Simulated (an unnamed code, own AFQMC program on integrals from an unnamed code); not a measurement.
# The palladium atom (triplet): quantum Monte Carlo beside coupled cluster, def2-TZVP, part 2 of 2

unnamed code, Gaussian basis, and an in-house AFQMC program on its integrals; all values are calculated; def2-TZVP, frozen cores. The steps go on from the part before.

**8. CCSD(T) on UHF**

File in.yaml:

```yaml
crystal:
  periodic: [false, false, false]
  atoms:
    - {symbol: Pd, position_ang: [0.000000, 0.000000, 0.000000]}
basis:
  gaussian: {orbitals: def2-TZVPP}
magnetization: {spin_polarized: true, initial_magnetization: 2}
correlation: {method: ccsd_t, electrons: outside_noble_gas}
```

Command:

```sh
dft run in.yaml --threads 1 --pin off --events-out ev --progress --plain --max-ram 16896MiB --backend cuda --devices 0, --max-vram 18GiB
```

The program printed, shortened:

```text
Functional definition: HF
  name "HF"
  cite "Fock, Z. Phys. 61, 126 (1930) doi:10.1007/BF01340294"
  parent pbe
[...]
404 factors; integrals over basis functions are off by at most 1.9e-4 eV
[...]
mean field -3456.77308963 eV, -127.0340679588 hartree, gradient 2.4e-6 eV, S^2 2.002553; 18 other end points of the search recorded, 0 dependent functions left out
determinant -3456.77308963 eV, -127.0340679588 hartree, with singles and doubles -3464.84925115 eV, -127.3308614205 hartree
determinant -3456.77249488 eV, -127.0340461021 hartree, with singles and doubles -3464.84941508 eV, -127.3308674451 hartree
determinant -3454.79820290 eV, -126.9614922103 hartree, with singles and doubles -3462.54180742 eV, -127.2460644277 hartree
determinant -3454.45950483 eV, -126.9490452857 hartree, with singles and doubles -3462.31009953 eV, -127.2375493198 hartree
[...]
determinant -3453.55787016 eV, -126.9159108228 hartree, with singles and doubles -3461.19448139 eV, -127.1965511092 hartree
determinant -3453.39572859 eV, -126.9099522300 hartree, with singles and doubles -3461.47060329 eV, -127.2066984018 hartree
determinant -3456.77308963 eV, -127.0340679588 hartree, with singles and doubles -3464.84952858 eV, -127.3308716160 hartree
determinant -3456.77249488 eV, -127.0340461021 hartree, with singles and doubles -3464.84963792 eV, -127.3308756342 hartree
4 core orbitals not correlated: weight in the atoms' cores, before any rotation towards them, 0.999 or more for the frozen orbitals, at most 0.000 for the correlated occupied ones
reference -3456.77308963 eV, -127.0340679588 hartree; 6, 4 occupied and 46, 48 virtual orbitals, 404 factors
second order -8.50030252 eV of doubles, -0.00000000 eV of singles
cycle   1  -8.07643818 eV  change    7.8e-7 eV  update   1.4e-6
perturbative correction -0.29358447 eV, -0.0107890302 hartree
Total energy: -3465.14311227 eV, -127.3416606177 hartree
```

Wall time 7 s (1 × NVIDIA H100 80GB HBM3 with 1 thread of AMD EPYC 7R13 (Zen 3), shared host); peak host memory 1.5 GiB.

From the report: ⟨S²⟩ of the determinant 2.003 (pure triplet: 2.00); correlation -8.3700 eV; T1 0.016; largest double amplitude 0.02.

**9. wB97M-V (unrestricted)**

File in.yaml:

```yaml
crystal:
  periodic: [false, false, false]
  atoms:
    - {symbol: Pd, position_ang: [0.000000, 0.000000, 0.000000]}
basis:
  gaussian: {orbitals: def2-TZVP}
magnetization: {spin_polarized: true, initial_magnetization: 2}
hamiltonian: {xc: {name: wB97M-V}}
output: {orbitals: {seedname: orbitals}}
```

Command:

```sh
dft run in.yaml --threads 1 --pin off --events-out ev --progress --plain --max-ram 5632MiB --backend cpu
```

The program printed, shortened:

```text
Functional definition: wB97M-V
  name "wB97M-V"
  cite "Mardirossian & Head-Gordon, J. Chem. Phys. 144, 214110 (2016) doi:10.1063/1.4952647"
  cite "Becke, J. Chem. Phys. 107, 8554 (1997) doi:10.1063/1.475007"
  cite "Vydrov & Van Voorhis, J. Chem. Phys. 133, 244103 (2010) doi:10.1063/1.3521275"
  # Of w^i u^j: cxij and so on, Table III.
[...]
  gx(w, u) = 1 - cx + cx01*u + cx10*w
  gss(w, u) = css00 + css04*u^4 + css10*w + css20*w^2 + css43*w^4*u^3
  gos(w, u) = cos00 + cos10*w + (cos20 + cos21*u)*w^2 + (cos60 + cos61*u)*w^6
[...]
      + integral(e_c_pw_mod_opposite_spin*gos(b97_w_opposite, b97_u_opposite)) + vv10(b, c)
359 factors; their error is unknown
69 factors; integrals over basis functions are off by at most 3.8e-5 eV
[...]
mean field -3476.48230631 eV, -127.7583683126 hartree, gradient 6.1e-6 eV, S^2 2.000774; 1 other end points of the search recorded, 0 dependent functions left out
reference -3476.48233776 eV, -127.7583694685 hartree; 10, 8 occupied and 30, 32 virtual orbitals, 359 factors
Total energy: -3476.48233776 eV, -127.7583694685 hartree
```

Wall time 6 s (1 thread of AMD EPYC 7R13 (Zen 3), shared host); peak memory 1.5 GiB.

From the report: ⟨S²⟩ of the determinant 2.001 (pure triplet: 2.00).

**10. CCSD(T) on UHF**

File in.yaml:

```yaml
crystal:
  periodic: [false, false, false]
  atoms:
    - {symbol: Pd, position_ang: [0.000000, 0.000000, 0.000000]}
basis:
  gaussian: {orbitals: "def2-QZVPP.json"}
magnetization: {spin_polarized: true, initial_magnetization: 2}
correlation: {method: ccsd_t, electrons: outside_noble_gas}
```

Command:

```sh
dft run in.yaml --threads 1 --pin off --events-out ev --progress --plain --max-ram 16896MiB --backend cuda --devices 0, --max-vram 18GiB
```

The program printed, shortened:

```text
Functional definition: HF
  name "HF"
  cite "Fock, Z. Phys. 61, 126 (1930) doi:10.1007/BF01340294"
  parent pbe
[...]
599 factors; integrals over basis functions are off by at most 8.1e-5 eV
[...]
mean field -3456.80742673 eV, -127.0353298241 hartree, gradient 3.2e-6 eV, S^2 2.002807; 18 other end points of the search recorded, 0 dependent functions left out
determinant -3456.80742673 eV, -127.0353298241 hartree, with singles and doubles -3465.62478945 eV, -127.3593619273 hartree
determinant -3456.80660317 eV, -127.0352995587 hartree, with singles and doubles -3465.62291923 eV, -127.3592931980 hartree
determinant -3454.83987337 eV, -126.9630235718 hartree, with singles and doubles -3463.33686367 eV, -127.2752822060 hartree
determinant -3454.50412137 eV, -126.9506849134 hartree, with singles and doubles -3463.10705600 eV, -127.2668369296 hartree
[...]
determinant -3453.63679653 eV, -126.9188113134 hartree, with singles and doubles -3461.94110439 eV, -127.2239889983 hartree
determinant -3453.44267362 eV, -126.9116774279 hartree, with singles and doubles -3462.26158482 eV, -127.2357664368 hartree
determinant -3456.80742673 eV, -127.0353298241 hartree, with singles and doubles -3465.55098050 eV, -127.3566494987 hartree
determinant -3456.80660317 eV, -127.0352995587 hartree, with singles and doubles -3465.55108346 eV, -127.3566532823 hartree
4 core orbitals not correlated: weight in the atoms' cores, before any rotation towards them, 0.999 or more for the frozen orbitals, at most 0.000 for the correlated occupied ones
reference -3456.80742673 eV, -127.0353298241 hartree; 6, 4 occupied and 78, 80 virtual orbitals, 599 factors
second order -9.28672055 eV of doubles, -0.00000000 eV of singles
cycle   1  -8.74355684 eV  change   -3.1e-6 eV  update   1.4e-6
perturbative correction -0.40323130 eV, -0.0148184770 hartree
Total energy: -3465.95421487 eV, -127.3714680884 hartree
```

It took 8.5 s on 1 × NVIDIA H100 80GB HBM3 with 1 thread of AMD EPYC 7R13 (Zen 3), shared host; peak host memory 1.5 GiB.

From the report: ⟨S²⟩ of the determinant 2.003 (pure triplet: 2.00); correlation -9.1468 eV; T1 0.018; largest double amplitude 0.02.

**11. B2PLYP (unrestricted)**

File in.yaml:

```yaml
crystal:
  periodic: [false, false, false]
  atoms:
    - {symbol: Pd, position_ang: [0.000000, 0.000000, 0.000000]}
basis:
  gaussian: {orbitals: def2-TZVP}
magnetization: {spin_polarized: true, initial_magnetization: 2}
hamiltonian: {xc: {name: B2PLYP}}
correlation: {electrons: outside_noble_gas}
```

Command:

```sh
dft run in.yaml --threads 1 --pin off --events-out ev --progress --plain --max-ram 5632MiB --backend cpu
```

The program printed, shortened:

```text
Functional definition: B2PLYP
  name "B2PLYP"
  cite "Grimme, J. Chem. Phys. 124, 034108 (2006) doi:10.1063/1.2148954"
  cite "Becke, Phys. Rev. A 38, 3098 (1988) doi:10.1103/PhysRevA.38.3098"
  cite "Lee, Yang & Parr, Phys. Rev. B 37, 785 (1988) doi:10.1103/PhysRevB.37.785"
[...]
266 factors; integrals over basis functions are off by at most 2.6e-4 eV
[...]
mean field -3471.16972779 eV, -127.5631346531 hartree, gradient 1.1e-7 eV, S^2 2.000608; 7 other end points of the search recorded, 0 dependent functions left out
4 core orbitals not correlated: weight in the atoms' cores, before any rotation towards them, 1.000 or more for the frozen orbitals, at most 0.000 for the correlated occupied ones
reference -3471.16982483 eV, -127.5631382190 hartree; 6, 4 occupied and 30, 32 virtual orbitals, 266 factors
second order -7.36605344 eV of doubles, -0.00000000 eV of singles
Total energy: -3473.15865926 eV, -127.6362265362 hartree
```

Run time: 5.5 s. Hardware: 1 thread of AMD EPYC 7R13 (Zen 3), shared host; peak memory 1.5 GiB.

From the report: ⟨S²⟩ of the determinant 2.001 (pure triplet: 2.00).

**12. Phaseless AFQMC, CISD trial on UHF**

It reads the integrals that the CCSD(T) run on this determinant wrote.

Command:

```sh
afqmc ham --method phaseless --trial cisd --walkers 4000 --populations 20 --least-time 60 --time-step 0.005 --steps-per-block 50 --equilibration-blocks 40 --max-blocks 4000 --target-error 0.00019 --factor-cut 1e-05 --start spin_pure --seed 7517 --release-times 0.24,0.6,1.2,2,3,4.2 --release-step 0.04 --release-every 3 --taylor-order 6
```

The program printed:

```text
orbitals 36  electrons 6 4  factors 266 of 266
reference energy -127.03205679 Eh
CCSD correlation -0.22611444 Eh in 12 cycles, weight of the determinant in the CISD state 0.9420
energy of the start -127.258135 Eh
 block  time / (1/Eh)  mean weight  energy / Eh
     1     0.250  0.9999  -127.257454
     2     0.500  1.0003  -127.259098
     3     0.750  1.0002  -127.260055
     4     1.000  1.0004  -127.260877
     5     1.250  1.0001  -127.261415
     6     1.500  1.0000  -127.261724
     7     1.750  1.0000  -127.262076
     8     2.000  0.9999  -127.261909
     9     2.250  0.9999  -127.262193
    10     2.500  0.9998  -127.262324
    11     2.750  1.0003  -127.262412
    13     3.250  0.9998  -127.262887
    15     3.750  0.9999  -127.262480
    17     4.250  1.0000  -127.262861
    19     4.750  0.9998  -127.263121
    21     5.250  0.9998  -127.262594
    23     5.750  0.9997  -127.262292
    25     6.250  0.9998  -127.262804
    27     6.750  1.0002  -127.262691
    29     7.250  1.0001  -127.262896
    31     7.750  1.0004  -127.263032
    33     8.250  0.9998  -127.262676
    35     8.750  0.9997  -127.262497
    37     9.250  0.9997  -127.262514
    39     9.750  1.0002  -127.262217
    41    10.250  1.0000  -127.262388
    43    10.750  1.0003  -127.262342
    45    11.250  1.0000  -127.262843
    47    11.750  1.0003  -127.262691
    49    12.250  0.9996  -127.263095
    51    12.750  1.0001  -127.262941
    53    13.250  0.9998  -127.262744
    55    13.750  1.0001  -127.262747
    57    14.250  1.0001  -127.263350
    59    14.750  0.9996  -127.263316
    61    15.250  1.0000  -127.262777
    63    15.750  1.0000  -127.262638
    65    16.250  1.0002  -127.262183
    67    16.750  1.0001  -127.262688
    69    17.250  0.9996  -127.262301
    71    17.750  0.9998  -127.262283
    73    18.250  1.0001  -127.262622
    75    18.750  1.0001  -127.263012
    77    19.250  1.0003  -127.262755
    79    19.750  0.9999  -127.263110
    81    20.250  1.0001  -127.262551
    83    20.750  0.9996  -127.263239
    85    21.250  0.9999  -127.262571
    87    21.750  1.0002  -127.262501
    89    22.250  0.9997  -127.262573
error from the spread of 20 populations
released: time / (1/Eh)  energy / Eh  error  mean overlap
  0.24  -127.262765  0.000075  0.9985
  0.60  -127.262884  0.000051  0.9974
  1.20  -127.262893  0.000070  0.9952
  2.00  -127.262986  0.000070  0.9917
  3.00  -127.263040  0.000148  0.9834
  4.20  -127.263211  0.000147  0.9617
energy -127.262786 +/- 0.000078 Eh
```

Energy -3462.9968 ± 0.0021 eV. Caveats: constraint bias not in the error.

**13. AFQMC on the ladder**

On the UHF determinant, counted from CCSDT(Q) (a yardstick, not exact):

```csv
level,energy (eV),from CCSDT(Q) (meV),statistical error (meV)
HF,-3456.7184,+6283.3,
MP2,-3462.9931,+8.6,
CCSD,-3462.8713,+130.4,
CCSD(T),-3462.9925,+9.2,
CCSDT(Q),-3463.0017,0.0,
"Phaseless AFQMC, CISD trial, step 0.005, 4000 walkers",-3462.9968,+4.9,2.1
```

The functionals' totals stand on their own zeros and serve differences with other points: PBE -3479.054 eV; r2SCAN -3479.667 eV; PBE0 -3478.458 eV; B3LYP -3480.056 eV; wB97M-V -3476.482 eV; B2PLYP -3473.159 eV.

**14. Results**

What follows sums up all 2 parts.

| quantity | value |
| --- | --- |
| CCSD(T) on UHF from CCSDT(Q) | +9.2 meV |
| Phaseless AFQMC, CISD trial on UHF from CCSDT(Q) | +4.9 ± 2.1 meV |

**Reading.** On UHF the phaseless walk with the CISD trial lies +4.9 meV from CCSDT(Q), within three error bars. Error bars are statistical and leave out the constraint, the time step and what remains of the start. Pd carries a core potential, and spin-orbit coupling is left out.
